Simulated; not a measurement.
# La2Pd3Ge5 (Ibam): from the first guess to the electronic structure, part 2 of 2

What volume does La2Pd3Ge5 (Ibam) take, and is it a metal or an insulator at this level? The pressure is brought towards zero step by step, and the electronic structure follows.

DFT PBE, scalar-relativistic, plane waves, PAW. The steps go on from the part before.

## Step 4: A single point with the electronic structure

File input.yaml:

```yaml
crystal:
  lattice:
    - [-5.153131846, 6.1569910313, 3.1428086061]
    - [5.153131846, -6.1569910313, 3.1428086061]
    - [5.153131846, 6.1569910313, -3.1428086061]
  atoms:
    - { symbol: La, position: [0.1298512489, 0.766602885, 0.8964541339] }
    - { symbol: La, position: [0.8701487511, 0.233397115, 0.1035458661] }
    - { symbol: La, position: [0.3701487511, 0.266602885, 0.6367516361] }
    - { symbol: La, position: [0.6298512489, 0.733397115, 0.3632483639] }
    - { symbol: Ge, position: [0.75, 0.75, 0.0] }
    - { symbol: Ge, position: [0.25, 0.25, 0.0] }
    - { symbol: Ge, position: [0.4774622229, 0.75, 0.7274622229] }
    - { symbol: Ge, position: [0.0225377771, 0.75, 0.2725377771] }
    - { symbol: Ge, position: [0.5225377771, 0.25, 0.2725377771] }
    - { symbol: Ge, position: [0.9774622229, 0.25, 0.7274622229] }
    - { symbol: Ge, position: [0.3932263215, 0.8473790615, 0.240605383] }
    - { symbol: Ge, position: [0.8932263215, 0.6526209385, 0.54584726] }
    - { symbol: Ge, position: [0.1067736785, 0.3473790615, 0.45415274] }
    - { symbol: Ge, position: [0.6067736785, 0.1526209385, 0.759394617] }
    - { symbol: Pd, position: [0.8609994665, 0.890123113, 0.7511225795] }
    - { symbol: Pd, position: [0.25, 0.75, 0.5] }
    - { symbol: Pd, position: [0.3609994665, 0.609876887, 0.9708763536] }
    - { symbol: Pd, position: [0.6390005335, 0.390123113, 0.0291236464] }
    - { symbol: Pd, position: [0.1390005335, 0.109876887, 0.2488774205] }
    - { symbol: Pd, position: [0.75, 0.25, 0.5] }
basis:
  ecutwfc: 420
  ecutrho_ratio: 4
kpoints:
  mp_grid: { grid: [6, 6, 6] }
  band_path:
    path:
      - [[0.0, 0.0, 0.0], [0.5, -0.5, 0.5], [0.42512392, -0.42512392, 0.57487608]]
      - [[-0.42512392, 0.42512392, 0.42512392], [0.0, 0.0, 0.0], [0.31513866, 0.31513866, -0.31513866]]
      - [[0.68486134, -0.31513866, 0.31513866], [0.5, -0.5, 0.5]]
      - [[0.0, 0.0, 0.0], [0.0, 0.5, 0.0], [0.25, 0.25, 0.25], [0.5, 0.0, 0.0], [0.0, 0.0, 0.0], [0.0, 0.0, 0.5], [0.25, 0.25, 0.25]]
    npoints: 10
hamiltonian:
  xc: pbe
scf:
  occupations: { method: gaussian, width: 0.05 }
  n_extra_bands: 77
output:
  forces: true
  stress: true
  eigenvalues: true
  populations: true
  hubbard: { sites: [{ species: La, l: f }] }
  dos: { projected: true, de: 0.02, nscf_kmesh: { grid: [9, 9, 9] } }
  bader: false
```

Command:

```bash
dft run input.yaml --threads 4 --pin off --max-ram 10240MiB --backend cpu --events-out ev --progress --plain --runs-dir out
```

Output:

```text
Warning: RAYON_NUM_THREADS=4 ignored (pool sized by the plan → 4); use --threads N
La: projections on atomic orbitals take those of the free atom [Kr 4d10] 4f0 5s2 5p6 5d1 6s2, of charge +0.00 (hamiltonian.pseudopotentials.projection_atoms); the dataset's partial waves leave at most 1.9e-5 of an orbital's norm unspanned inside its sphere
scf.n_extra_bands = 77 over 146 filled bands (N_el = 292.0): the run solves 223 bands
Engine: dft, x86_64-unknown-linux-gnu
Pseudopotentials: kind: paw
Pseudopotential: La, paw, valence charge 11, recommended cutoff 420 eV (normal), La.paw
Pseudopotential: Ge, paw, valence charge 14, recommended cutoff 420 eV (normal), Ge.paw
Pseudopotential: Pd, paw, valence charge 18, recommended cutoff 420 eV (normal), Pd.paw
Functional definition: PBE
  parameter kappa = 0.804
  parameter beta = 0.06672455060314922
  exchange = pbe_x(kappa = kappa, mu = beta*pi^2/3)
  correlation = pbe_c(beta = beta)
Crystal: 20 atoms, lattice volume = 398.857 Å³
Basis set: ecut = 420 eV, 7827 PW (Γ), exchange–correlation on 120×120×120 points (8 copies of the dense FFT grid, shifted against one another)
Bands: 223, of which v1, the nominal top of the filled ones, is band 146 counted from 1 (145 counted from 0)
Symmetry: 8 space group operations
Space group: Ibam (ITA 72), of the structure as read, at distance tolerance 7.4e-5 Å
k-points: 46 of 216
Non-local potential: La, projectors of the file, l = 0: 3, l = 1: 2, l = 2: 2, l = 3: 3
Non-local potential: Ge, projectors of the file, l = 0: 2, l = 1: 2, l = 2: 3, l = 3: 1
Non-local potential: Pd, projectors of the file, l = 0: 2, l = 1: 2, l = 2: 2, l = 3: 1
PAW form: soft (Blöchl's): semilocal exchange-correlation on the pseudo side does not see the compensation charge
PAW one-centre angular grid: La, 590 points (default); XC on 64 Gauss nodes
PAW one-centre angular grid: Ge, 590 points (default); XC on 64 Gauss nodes
PAW one-centre angular grid: Pd, 590 points (default); XC on 64 Gauss nodes
Initial density: superposition of atomic densities (neutral atoms: chi_scale 0, normalization atom), corrected by the library's trained network
Initial wavefunctions: pseudopotential atomic-orbital guess
Functional: x = pbe(κ = 0.804, μ = 0.2195149727645171), c = pbe(β = 0.06672455060314922)
SCF iter   1: F=—  HF=-109803.244195 eV  |F-HF|=—  |Δ(HF+E_count)|=         —  Δρ=3.60e-3  dr2=5.98e-2  ethr=1.77e-3  ⟨swp⟩=5.0  Hψ=35155  notcnv=0  defer=1448
preconditioner: auto → Kerker (q_TF=auto, 2.590 Å⁻¹)  [metal: Δε(μ)=0.009 eV  Ē_g=17.729 eV  σ=0.050 eV  W_gap=0.10  n_scr=114 (ndim 8)  ℏωp=28.6 eV  f_vac=0.000  D(μ)=7.72/eV (n_scr^D=44)]
SCF iter   2: F=—  HF=-109803.241792 eV  |F-HF|=—  |Δ(HF+E_count)|=   2.40e-3  Δρ=2.06e-3  dr2=2.47e-2  ethr=2.05e-5  ⟨swp⟩=2.0  Hψ=15914  notcnv=0  defer=1930
SCF iter   3: F=—  HF=-109803.239138 eV  |F-HF|=—  |Δ(HF+E_count)|=   2.65e-3  Δρ=3.81e-4  dr2=1.25e-3  ethr=8.47e-6  ⟨swp⟩=2.0  Hψ=9826  notcnv=0  defer=1930
SCF iter   4: F=—  HF=-109803.239095 eV  |F-HF|=—  |Δ(HF+E_count)|=   4.35e-5  Δρ=1.66e-4  dr2=1.19e-4  ethr=4.29e-7  ⟨swp⟩=2.0  Hψ=12709  notcnv=0  defer=1930
SCF iter   5: F=—  HF=-109803.239071 eV  |F-HF|=—  |Δ(HF+E_count)|=   2.34e-5  Δρ=7.06e-5  dr2=2.59e-5  ethr=4.06e-8  ⟨swp⟩=2.0  Hψ=12591  notcnv=0  defer=1930
SCF iter   6: F=—  HF=-109803.239203 eV  |F-HF|=—  |Δ(HF+E_count)|=   1.31e-4  Δρ=2.78e-5  dr2=5.30e-6  ethr=8.87e-9  ⟨swp⟩=2.1  Hψ=13675  notcnv=0  defer=1935
SCF iter   7: F=—  HF=-109803.239202 eV  |F-HF|=—  |Δ(HF+E_count)|=   8.00e-7  Δρ=1.17e-5  dr2=1.06e-6  ethr=1.82e-9  ⟨swp⟩=2.0  Hψ=12708  notcnv=0  defer=1936
SCF iter   8: F=—  HF=-109803.239202 eV  |F-HF|=—  |Δ(HF+E_count)|=   1.33e-7  Δρ=4.08e-6  dr2=1.06e-7  ethr=3.62e-10  ⟨swp⟩=2.0  Hψ=12514  notcnv=0  defer=1936
SCF iter   9: F=-109803.239202 eV  HF=-109803.239202 eV  |F-HF|=8.24e-9  |Δ(HF+E_count)|=   2.08e-8  Δρ=1.44e-6  dr2=1.32e-8  ethr=3.42e-11  ⟨swp⟩=9.7  Hψ=50855  notcnv=0
SCF 1 converged in 9 iterations: F = -109803.239202 eV  dr2 = 1.32e-8
NSCF: frozen V_eff on 114 k-points
NSCF: frozen V_eff on 125 k-points
SCF converged after 9 iterations
Free energy (F): -109803.239202 eV
Harris-Foulkes:  -109803.239202 eV  (|F-HF|=8.24e-9)
Internal energy: -109803.229166 eV  (E = F + TS)
E sigma→0 (E₀):  -109803.234184 eV
Entropy (-TS):   -0.010036 eV (-0.502 meV/atom)
Fermi energy:    13.995741 eV
--- Per-component energies (eV) ---
  E_band       = -2331.959333
  E_kinetic    = 4967.453214
  E_local      = -39198.283321  (includes V_loc(G=0)·N_el)
  E_nonlocal   = 5857.892154
  E_hartree    = 16955.157899
  E_xc         = -2333.631866
  E_vxc        = -2518.029579  (∫ρ·V_xc dr)
  E_paw        = -64361.063079  (= ΣΔE_a)
  E_vpaw       = -5351.306981  (= ΣTr[D̂ρ^β])
  E_aug_tail   = 0.004278  (compensation charges beyond the density's cutoff)
  E_ewald      = -31690.758445
  E_smearing   = -0.010036  (= −TS)
  E_closure    = 0.000000  (closes the sum)
  Σ components = -109803.239202   (vs F -109803.239202, Δ=0.00e0)
--- Forces (eV/Å), atoms counted from 1 ---
  atom   1  La    -0.00079590    -0.00478059     0.00000000
  atom   2  La     0.00079590     0.00478059     0.00000000
  atom   3  La    -0.00079590     0.00478059     0.00000000
  atom   4  La     0.00079590    -0.00478059     0.00000000
  atom   5  Ge    -0.00000000     0.00000000     0.00000000
  atom   6  Ge     0.00000000     0.00000000     0.00000000
  atom   7  Ge    -0.00000000    -0.00343293     0.00000000
  atom   8  Ge     0.00000000     0.00343293     0.00000000
  atom   9  Ge     0.00000000     0.00343293     0.00000000
  atom  10  Ge    -0.00000000    -0.00343293     0.00000000
  atom  11  Ge    -0.00585566    -0.00739628     0.00000000
  atom  12  Ge     0.00585566    -0.00739628     0.00000000
  atom  13  Ge    -0.00585566     0.00739628     0.00000000
  atom  14  Ge     0.00585566     0.00739628     0.00000000
  atom  15  Pd    -0.00649840     0.00340340     0.00000000
  atom  16  Pd     0.00000000     0.00000000     0.00000000
  atom  17  Pd     0.00649840     0.00340340     0.00000000
  atom  18  Pd    -0.00649840    -0.00340340     0.00000000
  atom  19  Pd     0.00649840    -0.00340340     0.00000000
  atom  20  Pd     0.00000000     0.00000000     0.00000000
  max |Σ_I F_I| component: 8.67e-19 eV/Å
--- Stress (GPa, compression-positive) ---
       -0.000350       0.000000       0.000000
        0.000000       0.003890       0.000000
        0.000000       0.000000       0.018318
  P = ⅓ Tr σ = 0.0073 GPa (0.073 kbar)
--- Band table (eV; the first three rows and the last of 46) ---
  k-point 0: bands = ["-71.0782", "-71.0782", "-71.0781", "-71.0781", "-70.8389", "-70.8362", "-36.8540", "-36.8540", "-36.8532", "-36.8531", "-36.7995", "-36.7993", "-36.7970", "-36.7969", "-36.7842", "-36.7834", "-36.7831", "-36.7827", "-36.6035", "-36.6006", "-36.5989", "-36.5962", "-36.5522", "-36.5025", "-18.7282", "-18.7189", "-18.7147", "-18.7074", "-10.6864", "-10.6850", "-10.6832", "-10.6822", "-10.6813", "-10.6809", "-10.6433", "-10.6422", "-10.6355", "-10.6344", "-10.6160", "-10.6141", "-10.6061", "-10.6054", "-10.6049", "-10.6043", "-10.5923", "-10.5898", "-10.5748", "-10.5743", "-10.5340", "-10.5340", "-10.5228", "-10.5226", "-10.5085", "-10.5075", "-10.5037", "-10.5014", "-10.4948", "-10.4946", "-10.4924", "-10.4922", "-10.4908", "-10.4886", "-10.4880", "-10.4854", "-10.4759", "-10.4740", "-10.4652", "-10.4640", "-10.4342", "-10.4330", "-10.4130", "-10.3984", "-10.3827", "-10.3788", "-10.3773", "-10.3773", "-10.3624", "-10.3494", "-2.6035", "-2.5945", "-2.5746", "-2.5678", "-2.5638", "-2.5270", "-2.5079", "-2.5004", "-2.5000", "-2.4718", "-2.3897", "-2.3755", "2.5782", "3.3740", "4.4825", "5.0220", "5.0787", "5.4815", "5.9952", "6.0205", "6.2358", "6.4257", "8.8352", "8.8730", "9.1007", "9.1465", "9.1678", "9.3285", "9.5349", "9.5743", "9.6123", "9.6283", "9.6655", "9.7683", "9.8527", "9.8620", "10.2909", "10.3247", "10.3309", "10.3480", "10.3616", "10.4178", "10.4975", "10.5292", "10.6282", "10.6291", "10.6549", "10.9091", "11.0774", "11.0790", "11.1117", "11.1898", "11.1915", "11.2920", "11.3251", "11.4618", "11.7357", "12.0472", "12.0759", "12.3883", "12.4317", "12.6083", "13.0167", "13.2442", "13.4215", "13.4574", "13.7673", "13.7909", "13.9785", "14.0582", "14.8382", "15.0588", "15.2884", "15.4001", "15.4170", "15.4436", "15.4631", "15.5857", "15.7311", "15.8198", "15.8277", "15.8600", "15.9092", "15.9250", "15.9255", "15.9298", "15.9394", "15.9445", "15.9520", "15.9799", "15.9807", "15.9952", "16.0029", "16.0234", "16.0279", "16.0700", "16.1001", "16.1044", "16.1243", "16.1422", "16.1595", "16.4791", "16.4982", "16.5078", "16.6232", "16.6456", "16.6696", "17.0802", "17.3092", "17.3682", "17.3768", "17.4453", "17.6785", "17.7203", "17.7970", "18.3800", "18.4972", "18.5015", "18.5316", "18.5549", "18.5594", "18.6665", "18.9595", "19.0584", "19.1094", "19.3817", "19.6041", "19.9310", "19.9595", "20.1497", "20.2831", "20.3028", "20.3824", "20.6908", "20.7040", "21.0628", "21.2809", "21.4989", "21.6409", "21.9025", "22.1334", "22.4715", "22.5514", "22.6557", "23.0087"]
[... 3 lines left out ...]
--- Löwdin populations: 20 sites ---
  site symbol       q [e]
     0     La     10.8959
     1     La     10.8959
     2     La     10.8959
     3     La     10.8959
     4     Ge     14.5008
     5     Ge     14.5008
     6     Ge     14.3085
     7     Ge     14.3085
     8     Ge     14.3085
     9     Ge     14.3085
    10     Ge     14.4469
    11     Ge     14.4469
    12     Ge     14.4469
    13     Ge     14.4469
    14     Pd     17.1976
    15     Pd     17.2430
    16     Pd     17.1976
    17     Pd     17.1976
    18     Pd     17.1976
    19     Pd     17.2430
  spilling = 0.003826 (of n_electrons = 292.000000)
--- Occupation matrices: 4 shells (Löwdin-built; ε = 2.00e-2, provisional) ---
  La0 f_4F: site group Cs (m)
  La0 f_4F -      Tr n = 0.1071  λ = 0.008 0.009 0.016 0.016 0.017 0.019 0.022  [7× z3 0.14 A'(0.57)]
  La1 f_4F: site group Cs (m)
  La1 f_4F -      Tr n = 0.1071  λ = 0.008 0.009 0.016 0.016 0.017 0.019 0.022  [7× z3 0.14 A'(0.57)]
  La2 f_4F: site group Cs (m)
  La2 f_4F -      Tr n = 0.1071  λ = 0.008 0.009 0.016 0.016 0.017 0.019 0.022  [7× z3 0.14 A'(0.57)]
  La3 f_4F: site group Cs (m)
  La3 f_4F -      Tr n = 0.1071  λ = 0.008 0.009 0.016 0.016 0.017 0.019 0.022  [7× z3 0.14 A'(0.57)]
  Tr n, λ and their labels are of the run-group-symmetrised matrices; stabiliser: 16 of 16 elements of G0×{1,Θ} (closed), max defect 2.4e-17 at τ = 4.2e-3
```

It took 18 min on 4 threads of AMD EPYC, shared host; peak memory 6.7 GiB.

This gives: volume 19.943 Å³/atom, pressure 0.01 GPa, metallic.

Band energies at the corners of the path (eV from the Fermi level), the three nearest on each side:

```tsv
point	filled	empty
Γ	-0.23 -0.20 -0.02	0.06 0.84 1.06
X	-1.03 -0.81 -0.49	1.02 1.03 1.25
F0	-0.97 -0.72 -0.50	0.79 0.99 0.99
Σ0	-0.97 -0.72 -0.50	0.79 0.99 0.99
Λ0	-0.75 -0.68 -0.33	0.06 0.17 0.44
G0	-0.75 -0.68 -0.33	0.06 0.17 0.44
R	-1.04 -0.60 -0.60	0.16 0.16 0.44
W	-0.48 -0.30 -0.30	0.01 0.01 0.87
S	-0.77 -0.41 -0.41	0.04 0.04 0.71
T	-0.24 -0.16 0.00	0.47 0.65 0.74
```

Bands that cross the Fermi level on the path (counted from 0), with the number of crossings: 144: 2, 145: 16, 146: 10.

The density of states, summed over windows 1 eV wide (Fermi level at zero):

```tsv
from	to	total	Pd 4d	La 4f	Ge 4p	La 5d
-7	-6	0.00	0.00	0.00	0.00	0.00
-6	-5	2.52	0.86	0.01	1.29	0.14
-5	-4	23.30	14.48	0.07	6.84	0.91
-4	-3	29.62	23.63	0.10	3.93	1.08
-3	-2	15.37	8.89	0.11	3.91	1.29
-2	-1	11.80	3.45	0.18	5.11	2.05
-1	0	9.16	1.86	0.33	3.83	2.27
0	1	7.15	1.17	0.80	2.69	1.54
1	2	37.79	1.22	26.47	3.38	4.58
2	3	35.56	0.72	25.61	2.85	4.54
3	4	16.32	0.52	1.41	4.11	7.70
4	5	12.78	0.36	0.37	4.09	5.09
5	6	11.87	0.25	0.20	4.75	2.96
```

Below -7 eV the file holds 15.6 more states, down to its end at -10 eV.

The projection uses the shells of the potentials' files: it has no valence p orbitals on Pd, so such weight is missing from the shares.

## Step 5: Outcome

What follows sums up all 2 parts. Changes of volume or cell count from the first structure of part 1.

| quantity | value |
| --- | --- |
| space group | Ibam (No. 72) |
| conventional cell | a = 10.306 Å, b = 12.314 Å, c = 6.286 Å, α = 90.00°, β = 90.00°, γ = 90.00° |
| volume | 19.943 Å³/atom |
| pressure | 0.01 GPa |
| gap | none (metal) |
| states at the Fermi level | about 7.3 (mean within 0.5 eV; 5.7 at the level itself) per eV per cell |

**Reading.** From the first run shown, the volume went from 19.24 to 19.94 Å³/atom (+3.6 %) in one relaxation, where the pressure is zero within 0.01 GPa. It comes out metallic; the largest share of the states at the Fermi level is Ge 4p (41 % of the projected weight). Measured lattice constant a of La2Pd3Ge5: 10.186 Å (powder; “Magnetic order in Pr2Pd3Ge5 and possible heavy fermion behavior in Pr2Rh3Ge5”, 2008, arxiv:0808.2896). This calculation gives 10.306 Å (+1.2 %). The calculation is for 0 K without zero-point motion. Against the measured lattice constant c of La2Pd3Ge5, 6.182 Å (powder; “Magnetic order in Pr2Pd3Ge5 and possible heavy fermion behavior in Pr2Rh3Ge5”, 2008, arxiv:0808.2896), the calculated 6.286 Å is off by +1.7 %.
